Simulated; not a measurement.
# OsRu: how the settings move a single-point run

Question: which choices in the input matter for OsRu?

Computed with an electronic-structure code (reference: DFT, PBE, PAW with the program's default frozen-core files, scalar-relativistic, unless a step's input says otherwise).

## (1) The system as given

It takes space group P-6m2 (No. 187, hexagonal). The conventional cell has a = 2.727 Å, b = 2.727 Å, c = 4.300 Å, α = 90.00°, β = 90.00°, γ = 120.00°. Around Ru (site symmetry -6m2) lie 6 Os at 2.66 Å and 6 Ru at 2.73 Å. Around Os (site symmetry -6m2) lie 6 Ru at 2.66 Å and 6 Os at 2.73 Å.

Structure file:

```cif
data_structure
_symmetry_space_group_name_H-M 'P 1'
_symmetry_Int_Tables_number 1
_cell_length_a 2.7270
_cell_length_b 2.7270
_cell_length_c 4.3003
_cell_angle_alpha 90.000
_cell_angle_beta 90.000
_cell_angle_gamma 120.000
_cell_volume 27.70
loop_
_atom_site_label
_atom_site_type_symbol
_atom_site_fract_x
_atom_site_fract_y
_atom_site_fract_z
_atom_site_occupancy
Ru1 Ru 0.00000 0.00000 0.00000 1
Os1 Os 0.33333 0.66667 0.50000 1
```

## (2) Baseline

Input file input.yaml:

```yaml
crystal:
  lattice:
    - [2.7270104592, 0.0, 0.0]
    - [-1.3635052296, 2.3616603341, 0.0]
    - [0.0, 0.0, 4.30032006]
  atoms:
    - { symbol: Ru, position: [0.0, 0.0, 0.0] }
    - { symbol: Os, position: [0.3333333333, 0.6666666667, 0.5] }
kpoints:
  mp_grid: { grid: [12, 12, 7] }
scf:
  occupations: { method: fermi_dirac, width: 0.05 }
  lower_state_search: "off"
hamiltonian:
  xc: pbe
  pseudopotentials: { kind: paw }
output:
  forces: true
  stress: true
  eigenvalues: true
  populations: true
  dos: { projected: true, de: 0.1, e_range: [-8, 5] }
```

On the command line:

```
dft run input.yaml --threads 1 --pin off --max-ram 3072MiB --backend cpu --events-out ev --progress --plain --runs-dir out
```

From the output:

```text
[...]
Basis set: ecut = 420 eV, 537 PW (Γ), exchange–correlation on 40×40×60 points (8 copies of the dense FFT grid, shifted against one another)
[...]
k-points: 76 of 1008 (time reversal used)
[...]
SCF iter   1: F=—  HF=-17263.256746 eV  |F-HF|=—  |Δ(HF+E_count)|=         —  Δρ=1.04e-2  dr2=3.59e-2  ethr=1.77e-3  ⟨swp⟩=4.5  Hψ=5952  notcnv=0
preconditioner: auto → none  [metal: Δε(μ)=0.067 eV  Ē_g=6.300 eV  σ=0.050 eV  W_gap=0.32  n_scr=8 (ndim 8)  ℏωp=28.2 eV  f_vac=0.000  D(μ)=1.63/eV (n_scr^D=22)  sad-step TF]
SCF iter   2: F=—  HF=-17263.258870 eV  |F-HF|=—  |Δ(HF+E_count)|=   2.12e-3  Δρ=6.93e-3  dr2=2.17e-2  ethr=1.12e-4  ⟨swp⟩=1.1  Hψ=2139  notcnv=0
[...]
SCF iter   5: F=—  HF=-17263.258352 eV  |F-HF|=—  |Δ(HF+E_count)|=   1.88e-6  Δρ=7.31e-5  dr2=1.27e-6  ethr=1.54e-7  ⟨swp⟩=2.0  Hψ=2340  notcnv=0
SCF iter   6: F=-17263.258351 eV  HF=-17263.258351 eV  |F-HF|=4.17e-9  |Δ(HF+E_count)|=   1.94e-7  Δρ=1.18e-5  dr2=1.63e-8  ethr=3.13e-10  ⟨swp⟩=5.8  Hψ=6849  notcnv=0
[...]
SCF converged after 6 iterations
Free energy (F): -17263.258351 eV
[...]
E sigma→0 (E₀):  -17263.251714 eV
[...]
Fermi energy:    24.681431 eV
[...]
  P = ⅓ Tr σ = 4.4676 GPa (44.676 kbar)
[...]
```

Wall time 4.3 s (1 thread of Arm Neoverse V1, shared host); peak memory 0.33 GiB.

## (3) Changing settings: eigensolver.kind davidson

Changes to input.yaml since step 2:

```diff
@@ -13,2 +13,3 @@
   lower_state_search: "off"
+  eigensolver: { kind: davidson }
 hamiltonian:
@@ -21,2 +22 @@
   populations: true
-  dos: { projected: true, de: 0.1, e_range: [-8, 5] }
```

On the command line:

```
dft run input.yaml --threads 1 --pin off --max-ram 3072MiB --backend cpu --events-out ev --progress --plain --runs-dir out
```

Log:

```text
Engine: dft
Pseudopotentials: kind: paw
Pseudopotential: Ru, paw, valence charge 16, recommended cutoff 420 eV (normal)
Pseudopotential: Os, paw, valence charge 16, recommended cutoff 420 eV (normal)
Functional definition: PBE
  parameter kappa = 0.804
  parameter beta = 0.06672455060314922
  exchange = pbe_x(kappa = kappa, mu = beta*pi^2/3)
  correlation = pbe_c(beta = beta)
Crystal: 2 atoms, lattice volume = 27.695 Å³
Basis set: ecut = 420 eV, 537 PW (Γ), exchange–correlation on 40×40×60 points (8 copies of the dense FFT grid, shifted against one another)
Bands: 20, of which v1, the nominal top of the filled ones, is band 16 counted from 1 (15 counted from 0)
Symmetry: 12 space group operations
Space group: P-6m2 (ITA 187), of the structure as read, at distance tolerance 3.0e-5 Å
k-points: 76 of 1008 (time reversal used)
Non-local potential: Ru, projectors of the file, l = 0: 3, l = 1: 2, l = 2: 2, l = 3: 1
Non-local potential: Os, projectors of the file, l = 0: 3, l = 1: 2, l = 2: 2, l = 3: 1
PAW form: soft (Blöchl's): semilocal exchange-correlation on the pseudo side does not see the compensation charge
PAW one-centre angular grid: Ru, 590 points (default); XC on 64 Gauss nodes
PAW one-centre angular grid: Os, 590 points (default); XC on 64 Gauss nodes
Initial density: superposition of atomic densities (neutral atoms: chi_scale 0, normalization atom), corrected by the library's trained network
Initial wavefunctions: pseudopotential atomic-orbital guess
Functional: x = pbe(κ = 0.804, μ = 0.2195149727645171), c = pbe(β = 0.06672455060314922)
SCF iter   1: F=—  HF=-17263.257047 eV  |F-HF|=—  |Δ(HF+E_count)|=         —  Δρ=1.04e-2  dr2=3.62e-2  ethr=1.77e-3  ⟨swp⟩=5.3  Hψ=5631  notcnv=0
preconditioner: auto → none  [metal: Δε(μ)=0.067 eV  Ē_g=6.300 eV  σ=0.050 eV  W_gap=0.32  n_scr=8 (ndim 8)  ℏωp=28.2 eV  f_vac=0.000  D(μ)=1.63/eV (n_scr^D=22)  sad-step TF]
SCF iter   2: F=—  HF=-17263.258851 eV  |F-HF|=—  |Δ(HF+E_count)|=   1.80e-3  Δρ=6.94e-3  dr2=2.19e-2  ethr=1.13e-4  ⟨swp⟩=2.0  Hψ=2830  notcnv=0
iter 3 solved again at ethr=1.80e-6 eV; its pass at ethr=6.86e-5 eV (dr2=5.75e-4 eV) is discarded
SCF iter   3: F=—  HF=-17263.258369 eV  |F-HF|=—  |Δ(HF+E_count)|=   4.82e-4  Δρ=1.36e-3  dr2=5.32e-4  ethr=1.80e-6  ⟨swp⟩=2.7  Hψ=5813  notcnv=0
SCF iter   4: F=—  HF=-17263.258346 eV  |F-HF|=—  |Δ(HF+E_count)|=   2.30e-5  Δρ=4.77e-4  dr2=3.26e-5  ethr=1.66e-6  ⟨swp⟩=3.0  Hψ=3236  notcnv=0
SCF iter   5: F=—  HF=-17263.258351 eV  |F-HF|=—  |Δ(HF+E_count)|=   5.47e-6  Δρ=7.44e-5  dr2=7.47e-7  ethr=1.02e-7  ⟨swp⟩=3.0  Hψ=3427  notcnv=0
SCF iter   6: F=-17263.258351 eV  HF=-17263.258351 eV  |F-HF|=3.80e-9  |Δ(HF+E_count)|=   1.56e-8  Δρ=1.16e-5  dr2=1.09e-8  ethr=2.33e-9  ⟨swp⟩=3.0  Hψ=3682  notcnv=0
SCF 1 converged in 6 iterations: F = -17263.258351 eV  dr2 = 1.09e-8
  Residual-converged pass: ⟨swp⟩=3.0  Hψ=3247  notcnv=0  max |occ|·‖R‖ = 6.6e-6 eV (tolerance 6.7e-6 eV)  dr2=1.08e-8  dr2_onsite=3.58e-9  max |Δocc| = 7.6e-10
SCF converged after 6 iterations
Free energy (F): -17263.258351 eV
Harris-Foulkes:  -17263.258351 eV  (|F-HF|=3.80e-9)
Internal energy: -17263.245076 eV  (E = F + TS)
E sigma→0 (E₀):  -17263.251714 eV
Entropy (-TS):   -0.013275 eV (-6.638 meV/atom)
Fermi energy:    24.681454 eV
--- Per-component energies (eV) ---
  E_band       = -121.455262
  E_kinetic    = 1076.287321
  E_local      = -2051.401643  (includes V_loc(G=0)·N_el)
  E_nonlocal   = 340.965732
  E_hartree    = 733.635045
  E_xc         = -457.577389
  E_vxc        = -523.739517  (∫ρ·V_xc dr)
  E_paw        = -12472.358935  (= ΣΔE_a)
  E_vpaw       = -430.836516  (= ΣTr[D̂ρ^β])
  E_aug_tail   = -0.000268  (compensation charges beyond the density's cutoff)
  E_ewald      = -4432.794939
  E_smearing   = -0.013275  (= −TS)
  E_closure    = 0.000000  (closes the sum)
  Σ components = -17263.258351   (vs F -17263.258351, Δ=0.00e0)
--- Forces (eV/Å), atoms counted from 1 ---
  atom   1  Ru     0.00000000     0.00000000     0.00000000
  atom   2  Os     0.00000000    -0.00000000     0.00000000
  max |Σ_I F_I| component: 1.85e-17 eV/Å
--- Stress (GPa, compression-positive) ---
        3.663689      -0.000000       0.000000
        0.000000       3.663689       0.000000
        0.000000       0.000000       6.075646
  P = ⅓ Tr σ = 4.4677 GPa (44.677 kbar)
--- Band table (eV; the first three rows and the last of 76) ---
  k-point 0: bands = ["-61.8120", "-48.4651", "-21.3858", "-20.8543", "-20.8543", "-18.4024", "-18.0549", "-18.0549", "14.9349", "17.8820", "21.8297", "21.8297", "22.0849", "22.6063", "22.6063", "23.1463", "23.1463", "25.3114", "26.1090", "26.1090"]
  k-point 1: bands = ["-61.8119", "-48.4654", "-21.3672", "-20.8539", "-20.8539", "-18.4271", "-18.0555", "-18.0555", "15.1471", "17.9660", "21.6927", "21.6927", "21.9564", "22.4608", "22.4608", "23.4815", "23.4815", "24.5600", "26.1286", "26.1286"]
  k-point 2: bands = ["-61.8119", "-48.4659", "-21.3242", "-20.8529", "-20.8529", "-18.4835", "-18.0569", "-18.0569", "15.7030", "18.1750", "21.5345", "21.5345", "21.6530", "22.1329", "22.1329", "23.0551", "24.1881", "24.1881", "26.0628", "26.0628"]
  k-point 75: bands = ["-61.7441", "-48.3570", "-21.4223", "-21.3849", "-21.2003", "-18.5377", "-18.4969", "-18.3750", "19.4176", "19.4675", "19.8603", "20.3341", "21.4128", "21.7625", "23.2416", "23.6587", "25.8955", "26.2323", "32.1285", "33.2825"]
--- Löwdin populations: 2 sites ---
  site symbol       q [e]
     0     Ru     15.9973
     1     Os     15.7342
  spilling = 0.008393 (of n_electrons = 32.000000)
```

Run time: 5 s. Hardware: 1 thread of Arm Neoverse V1, shared host; peak memory 0.32 GiB.

Energy and cycle count are those of the reference, so the change (solver) left the result and the number of cycles as they were.

## (4) Comparison

```tsv
run	ending	energy change	pressure (GPa)	gap (eV)	force (eV/Å)	cycles	time
reference	converged	0	4.5	0.00	0.00	6	4.3 s
1: eigensolver.kind davidson	converged	0.0 meV/atom	4.5	0.00	0.00	6	5 s
```

Times don't compare one to one where runs were asked for different outputs or read a saved state (see the inputs); cycles may leave out searches for a lower state.

Residual by cycle in the longest SCF loop of each run; runs are numbered as in the table. The quantity is the density residual dr2, in eV.

```tsv
cycle	reference	run 1
1	0.0359	0.0362
2	0.0217	0.0219
3	6.2e-4	5.3e-4
4	4.9e-5	3.3e-5
5	1.3e-6	7.5e-7
6	1.6e-8	1.1e-8
```

What this shows: Energy and cycle count are those of the reference, so the change (solver) left the result and the number of cycles as they were.
